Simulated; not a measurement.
# TiCH3 (doublet): relaxing a cheap start

Aim: relax a generated start of TiCH3 (doublet) and see which bonds hold.

Program: an electronic-structure code, Gaussian basis. Level of theory: UKS PBE0/def2-TZVP. These are calculated values, not measurements.

### Step 1. Starting geometry

5 atoms, charge 0, spin multiplicity 2.

Atoms are counted from 1 here; the program's logs count them from 0.

Bond lengths: Ti1–C2 2.506 Å, C2–H3 1.104 Å, C2–H4 1.104 Å, C2–H5 1.104 Å. Angles: Ti1–C2–H3 112.0°, Ti1–C2–H4 112.0°, Ti1–C2–H5 112.0°, H3–C2–H4 106.8°, H3–C2–H5 106.8°, H4–C2–H5 106.8°.

The start was built by rule and, where that kept it together, relaxed with GFN2-xTB. Sticks and bond lists go by distance. 

### Step 2. The run

File in.yaml:

```yaml
crystal:
  periodic: [false, false, false]
  atoms:
    - {symbol: Ti, position_ang: [-0.618740, 0.004210, 0.001904]}
    - {symbol: C, position_ang: [1.886738, -0.012838, -0.005805]}
    - {symbol: H, position_ang: [2.293520, -1.038963, -0.001980]}
    - {symbol: H, position_ang: [2.306698, 0.500379, 0.876620]}
    - {symbol: H, position_ang: [2.301184, 0.491625, -0.895875]}
basis:
  gaussian: {orbitals: def2-TZVP}
magnetization: {spin_polarized: true, initial_magnetization: 1}
hamiltonian: {xc: pbe0}
relax: {f_tol: 0.004, max_steps: 80}
```

Launch:

```sh
$ dft run in.yaml --threads 1 --pin off --events-out ev --progress --plain --max-ram 2176MiB
```

What it wrote (excerpt; [...] marks lines left out):

```text
Functional definition: PBE0
  name "PBE0"
  cite "Adamo & Barone, J. Chem. Phys. 110, 6158 (1999) doi:10.1063/1.478522"
  cite "Perdew, Burke & Ernzerhof, Phys. Rev. Lett. 77, 3865 (1996) doi:10.1103/PhysRevLett.77.3865"
  parent pbe
[...]
778 factors; their error is unknown
[...]
mean field -24190.84512986 eV, -888.9971613785 hartree, gradient 7.6e-9 eV, S^2 1.758536; 8 other end points of the search recorded, 0 dependent functions left out
[...]
reference -24190.84516738 eV, -888.9971627573 hartree; 16, 15 occupied and 78, 79 virtual orbitals, 778 factors
relax step   1: F+E_penalty+E_count = -24190.84512986 eV  Δ(F+E_penalty+E_count) = +0.000e0 eV  max|allowed force component| = 1.978e0 eV/Å  Δτ_max = 0.0000 Å  (676 SCF iters, accepted)
[...]
relax step   7: F+E_penalty+E_count = -24191.44134831 eV  Δ(F+E_penalty+E_count) = -9.780e-6 eV  max|allowed force component| = 4.950e-3 eV/Å  Δτ_max = 0.0013 Å  (74 SCF iters, accepted)
[...]
relax step   8: F+E_penalty+E_count = -24191.44135311 eV  Δ(F+E_penalty+E_count) = -4.801e-6 eV  max|allowed force component| = 4.581e-4 eV/Å  Δτ_max = 0.0019 Å  (165 SCF iters, accepted)
778 factors; their error is unknown
[...]
mean field -24191.44135311 eV, -889.0190721789 hartree, gradient 1.0e-7 eV, S^2 1.437444; 9 other end points of the search recorded, 0 dependent functions left out
[...]
reference -24191.44138692 eV, -889.0190734214 hartree; 16, 15 occupied and 78, 79 virtual orbitals, 778 factors
Total energy: -24191.44138692 eV, -889.0190734214 hartree
Atom 0 at    -0.237989    -0.002672    -0.006606 Å, force    -0.000146    -0.000019    -0.000033 eV/Å
Atom 1 at     1.824388    -0.008986     0.000250 Å, force     0.000272     0.000177     0.000308 eV/Å
Atom 2 at     2.181326    -1.046252    -0.001869 Å, force    -0.000024     0.000295    -0.000048 eV/Å
Atom 3 at     2.212614     0.506181     0.885718 Å, force    -0.000075    -0.000267    -0.000458 eV/Å
Atom 4 at     2.189061     0.496142    -0.902629 Å, force    -0.000025    -0.000186     0.000231 eV/Å
Dipole moment:    -0.290578    -0.028504    -0.051315 e Å
```

Run time: 3.6 min. Hardware: 1 thread of Arm Neoverse V1, shared host; peak memory 0.26 GiB.

Energy and force along the way:

| step | energy from step 1 (eV) | largest force component (eV/Å) |
| --- | --- | --- |
| 1 | 0.0000 | 1.9781 |
| 2 | -0.4136 | 1.1422 |
| 3 | -0.5753 | 1.0190 |
| 4 | -0.5941 | 0.2207 |
| 5 | -0.5961 | 0.0300 |
| 6 | -0.5962 | 0.0085 |
| 7 | -0.5962 | 0.0050 |
| 8 | -0.5962 | 0.0005 |

Bond lengths before and after, largest changes first:

| bond | before (Å) | after (Å) | change (Å) |
| --- | --- | --- | --- |
| Ti1–C2 | 2.506 | 2.062 | -0.443 |
| C2–H4 | 1.104 | 1.096 | -0.008 |
| C2–H5 | 1.104 | 1.097 | -0.007 |
| C2–H3 | 1.104 | 1.097 | -0.007 |

Mulliken charges at the end point, from the report:

| atom | value (e) |
| --- | --- |
| Ti1 | 0.32 |
| C2 | -0.77 |
| H3 | 0.15 |
| H4 | 0.15 |
| H5 | 0.15 |

At the end: Bond lengths: Ti1–C2 2.062 Å, C2–H3 1.097 Å, C2–H4 1.096 Å, C2–H5 1.097 Å. Angles: Ti1–C2–H3 109.2°, Ti1–C2–H4 110.8°, Ti1–C2–H5 109.2°, H3–C2–H4 109.3°, H3–C2–H5 109.0°, H4–C2–H5 109.3°.

### Step 3. What came out

```
                  quantity           value
                     steps               8
             energy gained        0.596 eV
shift from the start (rms)         0.191 Å
              total energy  -24191.4414 eV
             dipole moment          1.42 D
                      ⟨S²⟩           1.437
```

What this shows: The bonds of the start are those of the end. Ti1–C2 went from 2.506 to 2.062 Å. The determinant is spin-contaminated (excess 0.69). No vibrations were run, so this is a stationary point, not a proven minimum, and this spin need not be the ground state's.
